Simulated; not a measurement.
# CH7AlBN: a spread of methods and bases

Aim: run CH7AlBN under a spread of inputs, and see what each costs and gives.

Computed with an electronic-structure code, Gaussian basis. Level: the settings change from run to run.

**1. The relaxed structure**

An earlier PBE0-D4 in a triple-zeta def2 set relaxation fixed the geometry.

11 atoms, charge 0, spin multiplicity 1.

Atoms are counted from 1 here; the program's logs count them from 0.

Bond lengths: N1–C2 1.357 Å, N1–H5 1.005 Å, N1–H6 1.004 Å, C2–B3 1.472 Å, C2–H7 1.091 Å, B3–Al4 2.104 Å, B3–H8 1.249 Å, B3–H9 1.195 Å, Al4–H8 1.964 Å, Al4–H10 1.589 Å, Al4–H11 1.590 Å. Angles: C2–N1–H5 119.1°, C2–N1–H6 120.8°, H5–N1–H6 116.2°, N1–C2–B3 127.1°, N1–C2–H7 112.0°, B3–C2–H7 120.8°, C2–B3–Al4 87.5°, C2–B3–H8 114.2°, C2–B3–H9 127.3°, Al4–B3–H8 66.1°, Al4–B3–H9 118.4°, H8–B3–H9 118.2°, B3–Al4–H8 35.5°, B3–Al4–H10 118.0°, B3–Al4–H11 120.9°, H8–Al4–H10 117.1°, H8–Al4–H11 103.9°, H10–Al4–H11 119.9° and more.

Geometry (Å):

```
atom    x (Å)    y (Å)    z (Å)
  N1  -0.9399   1.6247   0.5228
  C2  -0.2044   0.7782  -0.2414
  B3   1.0735   0.1419   0.1165
 Al4   0.1557  -1.7105  -0.2759
  H5  -0.6441   1.8141   1.4643
  H6  -1.9095   1.7883   0.3214
  H7  -0.6445   0.6315  -1.2287
  H8   1.6042  -0.4981  -0.8149
  H9   1.6844   0.2689   1.1353
 H10   0.5517  -2.9475   0.6403
 H11  -0.6617  -1.9484  -1.6191
```

**2. revPBE0/aug-cc-pVTZ**

Set apart from the defaults: multiplicity 3, a grid of angular degree 11.

File in.yaml:

```yaml
crystal:
  periodic: [false, false, false]
  atoms:
    - {symbol: N, position_ang: [-0.939878, 1.624679, 0.522795]}
    - {symbol: C, position_ang: [-0.204353, 0.778209, -0.241418]}
    - {symbol: B, position_ang: [1.073463, 0.141904, 0.116474]}
    - {symbol: Al, position_ang: [0.155720, -1.710499, -0.275930]}
    - {symbol: H, position_ang: [-0.644143, 1.814124, 1.464269]}
    - {symbol: H, position_ang: [-1.909514, 1.788322, 0.321444]}
    - {symbol: H, position_ang: [-0.644485, 0.631537, -1.228694]}
    - {symbol: H, position_ang: [1.604190, -0.498132, -0.814937]}
    - {symbol: H, position_ang: [1.684432, 0.268888, 1.135336]}
    - {symbol: H, position_ang: [0.551665, -2.947486, 0.640274]}
    - {symbol: H, position_ang: [-0.661697, -1.948447, -1.619113]}
basis:
  gaussian: {orbitals: aug-cc-pVTZ, final_grid: {core_spheres: 5, valence_spheres: 4, degree: 11}}
magnetization: {spin_polarized: true, initial_magnetization: 2}
hamiltonian: {xc: {name: revPBE0}}
```

Command:

```sh
dft run in.yaml --threads 2 --pin off --events-out ev --progress --plain --max-ram 4352MiB
```

The program printed:

```text
Functional definition: revPBE0
  name "revPBE0"
  cite "Zhang & Yang, Phys. Rev. Lett. 80, 890 (1998) doi:10.1103/PhysRevLett.80.890"
  cite "Adamo & Barone, J. Chem. Phys. 110, 6158 (1999) doi:10.1063/1.478522"
  cite "Perdew, Burke & Ernzerhof, Phys. Rev. Lett. 77, 3865 (1996) doi:10.1103/PhysRevLett.77.3865"
  parameter a = 0.25
  parameter kappa = 1.245
  parameter beta = 0.06672455060314922
  exchange = (1 - a)*pbe_x(kappa = kappa, mu = beta*pi^2/3) + a*exact_x
  correlation = pbe_c(beta = beta)
1440 factors; their error is unknown
mean field evaluation 1: about -9898.1049 eV, gradient 4.6e1 eV
mean field evaluation 2: about -9877.6654 eV, gradient 7.2e1 eV
mean field evaluation 4: about -9908.9419 eV, gradient 4.3e0 eV
mean field evaluation 8: about -9909.0605 eV, gradient 3.4e-1 eV
mean field evaluation 16: about -9909.1084 eV, gradient 1.1e-2 eV
mean field evaluation 32: about -9909.1084 eV, gradient 1.6e-5 eV
mean field -9909.10844556 eV, -364.1530187394 hartree, gradient 1.6e-5 eV, S^2 2.008713; 3 other end points of the search recorded, 0 dependent functions left out
reference -9909.10854294 eV, -364.1530223180 hartree; 20, 18 occupied and 329, 331 virtual orbitals, 1440 factors
Total energy: -9909.10854294 eV, -364.1530223180 hartree
```

It took 29 s on 2 threads of Arm Neoverse V1, shared host; peak memory 1.4 GiB.

⟨S²⟩ 2.009.

**3. r2SCAN/def2-mTZVPP**

Options: D3(BJ) with three-body dispersion, relativity set to scalar.

in.yaml: that of step 2 with these lines changed.

```diff
@@ -15,4 +15,4 @@
 basis:
-  gaussian: {orbitals: aug-cc-pVTZ, final_grid: {core_spheres: 5, valence_spheres: 4, degree: 11}}
-magnetization: {spin_polarized: true, initial_magnetization: 2}
-hamiltonian: {xc: {name: revPBE0}}
+  gaussian: {orbitals: def2-mTZVPP}
+hamiltonian: {xc: {name: r2SCAN}, dispersion: d3bjatm, pseudopotentials: {relativity: scalar}}
+output: {forces: true}
```

Same command.

The program printed, cut to the lines that bear on the results:

```text
Functional definition: r2SCAN
  name "r2SCAN"
  cite "Furness, Kaplan, Ning, Perdew & Sun, J. Phys. Chem. Lett. 11, 8208 (2020) doi:10.1021/acs.jpclett.0c02405"
  cite "Furness, Kaplan, Ning, Perdew & Sun, J. Phys. Chem. Lett. 11, 9248 (2020) doi:10.1021/acs.jpclett.0c03077"
  parent r2scan
[...]
1149 factors; their error is unknown
[...]
mean field -9923.91417399 eV, -364.6971192235 hartree, gradient 6.5e-5 eV, S^2 0.000000; 0 other end points of the search recorded, 0 dependent functions left out
[...]
reference -9923.91418968 eV, -364.6971198001 hartree; 19, 19 occupied and 100, 100 virtual orbitals, 1149 factors
Total energy: -9923.97044406 eV, -364.6991871104 hartree
Relativity: scalar
Atom 0 at    -0.939878     1.624679     0.522795 Å, force    -0.045542     0.142161     0.054459 eV/Å
Atom 1 at    -0.204353     0.778209    -0.241418 Å, force     0.070876    -0.066955    -0.199209 eV/Å
Atom 2 at     1.073463     0.141904     0.116474 Å, force     0.123702    -0.096229     0.041606 eV/Å
Atom 3 at     0.155720    -1.710499    -0.275930 Å, force     0.016052    -0.094307     0.011959 eV/Å
Atom 4 at    -0.644143     1.814124     1.464269 Å, force     0.016237     0.007530     0.105187 eV/Å
Atom 5 at    -1.909514     1.788322     0.321444 Å, force    -0.110305     0.021963    -0.006908 eV/Å
Atom 6 at    -0.644485     0.631537    -1.228694 Å, force    -0.042612     0.043943    -0.025780 eV/Å
Atom 7 at     1.604190    -0.498132    -0.814937 Å, force    -0.032542     0.020883     0.032955 eV/Å
Atom 8 at     1.684432     0.268888     1.135336 Å, force    -0.015952     0.018308    -0.020634 eV/Å
Atom 9 at     0.551665    -2.947486     0.640274 Å, force    -0.000952     0.000629    -0.023507 eV/Å
Atom 10 at    -0.661697    -1.948447    -1.619113 Å, force     0.021036     0.002073     0.029872 eV/Å
Dipole moment:    -0.524091     0.337346     0.152427 e Å
```

It took 3.6 s on 2 threads of Arm Neoverse V1, shared host.

Largest force 0.222 eV/Å, dipole 3.08 D.

**4. SVWN5/aug-pcseg-2**

in.yaml: that of step 3 with these lines changed.

```diff
@@ -15,4 +15,4 @@
 basis:
-  gaussian: {orbitals: def2-mTZVPP}
-hamiltonian: {xc: {name: r2SCAN}, dispersion: d3bjatm, pseudopotentials: {relativity: scalar}}
+  gaussian: {orbitals: aug-pcseg-2}
+hamiltonian: {xc: {name: SVWN5}}
 output: {forces: true}
```

Same command.

The program printed, cut to the lines that bear on the results:

```text
Functional definition: SVWN5
  name "SVWN5"
  cite "Dirac, Proc. Camb. Phil. Soc. 26, 376 (1930) doi:10.1017/S0305004100016108"
  cite "Slater, Phys. Rev. 81, 385 (1951) doi:10.1103/PhysRev.81.385"
  cite "Vosko, Wilk & Nusair, Can. J. Phys. 58, 1200 (1980) doi:10.1139/p80-159"
[...]
1327 factors; their error is unknown
[...]
mean field -9855.78588946 eV, -362.1934509459 hartree, gradient 1.2e-5 eV, S^2 0.000000; 0 other end points of the search recorded, 0 dependent functions left out
[...]
reference -9855.78595864 eV, -362.1934534882 hartree; 19, 19 occupied and 330, 330 virtual orbitals, 1327 factors
Total energy: -9855.78595864 eV, -362.1934534882 hartree
Atom 0 at    -0.939878     1.624679     0.522795 Å, force     0.407663    -0.378513    -0.436937 eV/Å
Atom 1 at    -0.204353     0.778209    -0.241418 Å, force     0.113306     0.078404     0.395272 eV/Å
Atom 2 at     1.073463     0.141904     0.116474 Å, force    -0.284906    -0.069763    -0.129265 eV/Å
Atom 3 at     0.155720    -1.710499    -0.275930 Å, force     0.130102     0.275271     0.043242 eV/Å
Atom 4 at    -0.644143     1.814124     1.464269 Å, force     0.182057     0.118695     0.480636 eV/Å
Atom 5 at    -1.909514     1.788322     0.321444 Å, force    -0.476484     0.127067    -0.127910 eV/Å
Atom 6 at    -0.644485     0.631537    -1.228694 Å, force    -0.136656    -0.069691    -0.309704 eV/Å
Atom 7 at     1.604190    -0.498132    -0.814937 Å, force    -0.001451    -0.068370    -0.048750 eV/Å
Atom 8 at     1.684432     0.268888     1.135336 Å, force     0.079517     0.017204     0.145887 eV/Å
Atom 9 at     0.551665    -2.947486     0.640274 Å, force     0.026942    -0.059908     0.052531 eV/Å
Atom 10 at    -0.661697    -1.948447    -1.619113 Å, force    -0.040090     0.029603    -0.065001 eV/Å
Dipole moment:    -0.496284     0.333046     0.149440 e Å
```

Run time: 6 s. Hardware: 2 threads of Arm Neoverse V1, shared host; peak memory 0.52 GiB.

Largest force 0.707 eV/Å, dipole 2.96 D.

**5. PBE0/aug-pcseg-2**

Set apart from the defaults: atoms shaken by 0.03 Å, the search for lower states set to full.

File in.yaml:

```yaml
crystal:
  periodic: [false, false, false]
  atoms:
    - {symbol: N, position_ang: [-0.961676, 1.589641, 0.508950]}
    - {symbol: C, position_ang: [-0.157131, 0.791844, -0.210697]}
    - {symbol: B, position_ang: [1.092841, 0.130698, 0.138146]}
    - {symbol: Al, position_ang: [0.136751, -1.729805, -0.322543]}
    - {symbol: H, position_ang: [-0.644466, 1.770459, 1.469824]}
    - {symbol: H, position_ang: [-1.858882, 1.832327, 0.294278]}
    - {symbol: H, position_ang: [-0.655970, 0.567807, -1.227748]}
    - {symbol: H, position_ang: [1.637444, -0.498830, -0.806372]}
    - {symbol: H, position_ang: [1.650132, 0.313642, 1.119488]}
    - {symbol: H, position_ang: [0.523574, -2.911702, 0.617246]}
    - {symbol: H, position_ang: [-0.679418, -1.946917, -1.664936]}
basis:
  gaussian: {orbitals: aug-pcseg-2}
hamiltonian: {xc: {name: PBE0}}
scf: {lower_state_search: full}
output: {forces: true}
```

The command is unchanged.

The program printed, cut to the lines that bear on the results:

```text
Functional definition: PBE0
  name "PBE0"
  cite "Adamo & Barone, J. Chem. Phys. 110, 6158 (1999) doi:10.1063/1.478522"
  cite "Perdew, Burke & Ernzerhof, Phys. Rev. Lett. 77, 3865 (1996) doi:10.1103/PhysRevLett.77.3865"
  parent pbe
[...]
1353 factors; their error is unknown
[...]
mean field -9907.56896402 eV, -364.0964438362 hartree, gradient 4.6e-5 eV, S^2 0.000000; 0 other end points of the search recorded, 0 dependent functions left out
[...]
reference -9907.56901636 eV, -364.0964457597 hartree; 19, 19 occupied and 330, 330 virtual orbitals, 1353 factors
Total energy: -9907.56901636 eV, -364.0964457597 hartree
Atom 0 at    -0.961676     1.589641     0.508950 Å, force     3.209038    -0.066479     2.578714 eV/Å
Atom 1 at    -0.157131     0.791844    -0.210697 Å, force    -1.790323    -0.997438    -2.681162 eV/Å
Atom 2 at     1.092841     0.130698     0.138146 Å, force    -0.316640    -0.375502    -1.048619 eV/Å
Atom 3 at     0.136751    -1.729805    -0.322543 Å, force     0.160515     0.664487     0.037333 eV/Å
Atom 4 at    -0.644466     1.770459     1.469824 Å, force    -0.543841     0.082895    -0.858167 eV/Å
Atom 5 at    -1.858882     1.832327     0.294278 Å, force    -2.422167     0.489869    -0.813628 eV/Å
Atom 6 at    -0.655970     0.567807    -1.227748 Å, force     0.931888     0.475298     1.301586 eV/Å
Atom 7 at     1.637444    -0.498830    -0.806372 Å, force    -0.128631     0.106576     0.188787 eV/Å
Atom 8 at     1.650132     0.313642     1.119488 Å, force     0.824692     0.003437     1.135226 eV/Å
Atom 9 at     0.523574    -2.911702     0.617246 Å, force     0.058170    -0.376962     0.171870 eV/Å
Atom 10 at    -0.679418    -1.946917    -1.664936 Å, force     0.017299    -0.006182    -0.011941 eV/Å
Dipole moment:    -0.506127     0.305079     0.122266 e Å
```

It took 15 s on 2 threads of Arm Neoverse V1, shared host; peak memory 1.2 GiB.

Largest force 4.117 eV/Å, dipole 2.90 D.

**6. HSE06/ANO-RCC-VTZP**

Set apart from the defaults: unrestricted orbitals.

File in.yaml:

```yaml
crystal:
  periodic: [false, false, false]
  atoms:
    - {symbol: N, position_ang: [-0.939878, 1.624679, 0.522795]}
    - {symbol: C, position_ang: [-0.204353, 0.778209, -0.241418]}
    - {symbol: B, position_ang: [1.073463, 0.141904, 0.116474]}
    - {symbol: Al, position_ang: [0.155720, -1.710499, -0.275930]}
    - {symbol: H, position_ang: [-0.644143, 1.814124, 1.464269]}
    - {symbol: H, position_ang: [-1.909514, 1.788322, 0.321444]}
    - {symbol: H, position_ang: [-0.644485, 0.631537, -1.228694]}
    - {symbol: H, position_ang: [1.604190, -0.498132, -0.814937]}
    - {symbol: H, position_ang: [1.684432, 0.268888, 1.135336]}
    - {symbol: H, position_ang: [0.551665, -2.947486, 0.640274]}
    - {symbol: H, position_ang: [-0.661697, -1.948447, -1.619113]}
basis:
  gaussian: {orbitals: ANO-RCC-VTZP}
magnetization: {spin_polarized: true, initial_magnetization: 0}
hamiltonian: {xc: {name: HSE06}}
```

The command is unchanged.

The program printed, cut to the lines that bear on the results:

```text
Functional definition: HSE06
  name "HSE06"
  cite "Heyd, Scuseria & Ernzerhof, J. Chem. Phys. 118, 8207 (2003) doi:10.1063/1.1564060"
  cite "Krukau, Vydrov, Izmaylov & Scuseria, J. Chem. Phys. 125, 224106 (2006) doi:10.1063/1.2404663"
  cite "Heyd & Scuseria, J. Chem. Phys. 120, 7274 (2004) doi:10.1063/1.1668634"
  cite "Ernzerhof & Perdew, J. Chem. Phys. 109, 3313 (1998) doi:10.1063/1.476928"
  cite "Perdew, Burke & Ernzerhof, Phys. Rev. Lett. 77, 3865 (1996) doi:10.1103/PhysRevLett.77.3865"
  parent pbe
[...]
  # The whole range is PBE's own exchange, as in plane waves. The composition of these papers is wPBEh.
[...]
1532 factors; their error is unknown
127 factors; integrals over basis functions are off by at most 1.1e-6 eV
[...]
mean field -9920.97772464 eV, -364.5892067004 hartree, gradient 1.3e-5 eV, S^2 0.000000; 0 other end points of the search recorded, 0 dependent functions left out
reference -9920.97779220 eV, -364.5892091829 hartree; 19, 19 occupied and 203, 203 virtual orbitals, 1532 factors
Total energy: -9920.97779220 eV, -364.5892091829 hartree
Relativity: scalar
```

Wall time 15 s (2 threads of Arm Neoverse V1, shared host); peak memory 0.86 GiB.

⟨S²⟩ 0.000.

**7. CCSD(T)/aug-cc-pVDZ**

Options: relativity set to none.

in.yaml: that of step 6 with these lines changed.

```diff
@@ -15,4 +15,4 @@
 basis:
-  gaussian: {orbitals: ANO-RCC-VTZP}
-magnetization: {spin_polarized: true, initial_magnetization: 0}
-hamiltonian: {xc: {name: HSE06}}
+  gaussian: {orbitals: aug-cc-pVDZ}
+hamiltonian: {xc: {name: HF}, pseudopotentials: {relativity: none}}
+correlation: {method: ccsd_t}
```

Launched as before.

The program printed, cut to the lines that bear on the results:

```text
Functional definition: HF
  name "HF"
  cite "Fock, Z. Phys. 61, 126 (1930) doi:10.1007/BF01340294"
  parent pbe
[...]
1554 factors; integrals over basis functions are off by at most 5.3e-4 eV
[...]
mean field -9876.67387428 eV, -362.9610702299 hartree, gradient 1.6e-6 eV, S^2 0.000000; 0 other end points of the search recorded, 0 dependent functions left out
8 core orbitals not correlated: weight in the atoms' cores, before any rotation towards them, 1.000 or more for the frozen orbitals, at most 0.000 for the correlated occupied ones
reference -9876.67387428 eV, -362.9610702299 hartree; 11, 11 occupied and 140, 140 virtual orbitals, 1554 factors
second order -13.70646789 eV of doubles, -0.00000000 eV of singles
cycle   1  -14.54778852 eV  change   -8.4e-1 eV  update   9.5e-2
[...]
cycle  10  -15.07982366 eV  change    1.2e-5 eV  update   1.9e-5
perturbative correction -0.55188236 eV, -0.0202813028 hartree
Total energy: -9892.30558031 eV, -363.5355248307 hartree
```

Run time: 29 s. Hardware: 2 threads of Arm Neoverse V1, shared host; peak memory 1.4 GiB.

T1 0.013.

**8. PBEsol/6-31++G****

This run has charge -1, multiplicity 2.

in.yaml: that of step 7 with these lines changed.

```diff
@@ -15,4 +15,6 @@
 basis:
-  gaussian: {orbitals: aug-cc-pVDZ}
-hamiltonian: {xc: {name: HF}, pseudopotentials: {relativity: none}}
-correlation: {method: ccsd_t}
+  gaussian: {orbitals: "6-31++G**"}
+total_charge: -1
+magnetization: {spin_polarized: true, initial_magnetization: 1}
+hamiltonian: {xc: {name: PBEsol}}
+output: {forces: true}
```

Same command.

The program printed, cut to the lines that bear on the results:

```text
Functional definition: PBEsol
  name "PBEsol"
  cite "Perdew et al., Phys. Rev. Lett. 100, 136406 (2008) doi:10.1103/PhysRevLett.100.136406"
  cite "Perdew, Burke & Ernzerhof, Phys. Rev. Lett. 77, 3865 (1996) doi:10.1103/PhysRevLett.77.3865"
  parent pbesol
[...]
1234 factors; their error is unknown
[...]
mean field -9877.10866628 eV, -362.9770485411 hartree, gradient 2.7e-5 eV, S^2 0.751646; 8 other end points of the search recorded, 0 dependent functions left out
[...]
reference -9877.10872043 eV, -362.9770505311 hartree; 20, 19 occupied and 102, 103 virtual orbitals, 1234 factors
Total energy: -9877.10872043 eV, -362.9770505311 hartree
Atom 0 at    -0.939878     1.624679     0.522795 Å, force     0.322896     0.153722    -0.395651 eV/Å
Atom 1 at    -0.204353     0.778209    -0.241418 Å, force     0.177146     0.089533     0.071910 eV/Å
Atom 2 at     1.073463     0.141904     0.116474 Å, force     0.559250     0.010409    -0.431996 eV/Å
Atom 3 at     0.155720    -1.710499    -0.275930 Å, force    -0.777142    -0.119478     0.438799 eV/Å
Atom 4 at    -0.644143     1.814124     1.464269 Å, force     0.129463     0.090867     0.696464 eV/Å
Atom 5 at    -1.909514     1.788322     0.321444 Å, force    -0.826662     0.075441    -0.046665 eV/Å
Atom 6 at    -0.644485     0.631537    -1.228694 Å, force    -0.189800    -0.119987    -0.355049 eV/Å
Atom 7 at     1.604190    -0.498132    -0.814937 Å, force     0.239782     0.252713    -0.090675 eV/Å
Atom 8 at     1.684432     0.268888     1.135336 Å, force     0.138707    -0.015455     0.383605 eV/Å
Atom 9 at     0.551665    -2.947486     0.640274 Å, force     0.240235    -0.342650     0.156673 eV/Å
Atom 10 at    -0.661697    -1.948447    -1.619113 Å, force    -0.013876    -0.075116    -0.427415 eV/Å
Dipole moment:     0.609456     0.268297    -0.221469 e Å
```

Run time: 13 s. Hardware: 2 threads of Arm Neoverse V1, shared host.

Largest force 0.900 eV/Å, ⟨S²⟩ 0.752.

**9. RPA/x2c-TZVPPall**

This run has the search for lower states set to light.

in.yaml: that of step 8 with these lines changed.

```diff
@@ -15,6 +15,5 @@
 basis:
-  gaussian: {orbitals: "6-31++G**"}
-total_charge: -1
-magnetization: {spin_polarized: true, initial_magnetization: 1}
-hamiltonian: {xc: {name: PBEsol}}
-output: {forces: true}
+  gaussian: {orbitals: x2c-TZVPPall}
+hamiltonian: {xc: {name: HF}}
+correlation: {method: rpa}
+scf: {lower_state_search: light}
```

Launched as before.

The program printed:

```text
Functional definition: HF
  name "HF"
  cite "Fock, Z. Phys. 61, 126 (1930) doi:10.1007/BF01340294"
  parent pbe
  exchange = exact_x
  correlation = 0
1343 factors; integrals over basis functions are off by at most 1.1e-3 eV
mean field evaluation 1: about -9887.3506 eV, gradient 3.4e1 eV
mean field evaluation 2: about -9887.5464 eV, gradient 3.4e1 eV
mean field evaluation 4: about -9890.8952 eV, gradient 4.1e0 eV
mean field evaluation 8: about -9890.9638 eV, gradient 2.6e-1 eV
mean field -9890.96445836 eV, -363.4862395082 hartree, gradient 7.5e-6 eV, S^2 0.000000; 0 other end points of the search recorded, 0 dependent functions left out
8 core orbitals not correlated: weight in the atoms' cores, before any rotation towards them, 1.000 or more for the frozen orbitals, at most 0.000 for the correlated occupied ones
reference -9890.96445836 eV, -363.4862395082 hartree; 11, 11 occupied and 214, 214 virtual orbitals, 1343 factors
Total energy: -9911.01567421 eV, -364.2231080996 hartree
Relativity: scalar
```

Run time: 5.5 s. Hardware: 2 threads of Arm Neoverse V1, shared host; peak memory 0.5 GiB.

**10. The runs in one table**

```
              level  charge  multiplicity  geometry  functions  energy (eV)   time
revPBE0/aug-cc-pVTZ       0             3   relaxed        349    -9909.109   29 s
 r2SCAN/def2-mTZVPP       0             1   relaxed        119    -9923.970  3.6 s
  SVWN5/aug-pcseg-2       0             1   relaxed        349    -9855.786    6 s
   PBE0/aug-pcseg-2       0             1    shaken        349    -9907.569   15 s
 HSE06/ANO-RCC-VTZP       0             1   relaxed        222    -9920.978   15 s
CCSD(T)/aug-cc-pVDZ       0             1   relaxed        159    -9892.306   29 s
   PBEsol/6-31++G**      -1             2   relaxed        122    -9877.109   13 s
   RPA/x2c-TZVPPall       0             1   relaxed        233    -9911.016  5.5 s
```

**11. What came out**

| quantity | value |
| --- | --- |
| runs | 8 |
| quickest | r2SCAN/def2-mTZVPP, 3.6 s |
| slowest | revPBE0/aug-cc-pVTZ, 29 s |
| spread of total energies, same state and geometry | 68.2 eV |
| dipole, same state and geometry | 2.96 to 3.08 D |

**Reading.** Run time spans a factor of 8, from r2SCAN/def2-mTZVPP to revPBE0/aug-cc-pVTZ. The jobs differ in tasks and options as well as level. Total energies at one charge and spin differ by 68 eV between levels, so only differences within one level mean anything. Some of these runs are scalar-relativistic and others not, which shifts the totals of all-electron atoms past neon by eV; core potentials, where a basis has them, take the core out of the total altogether. At the PBE0-D4/def2-TZVP geometry and in the same state, runs without warnings or point charges leave forces up to 0.71 eV/Å (SVWN5/aug-pcseg-2), against 4.1 eV/Å where the atoms were moved.
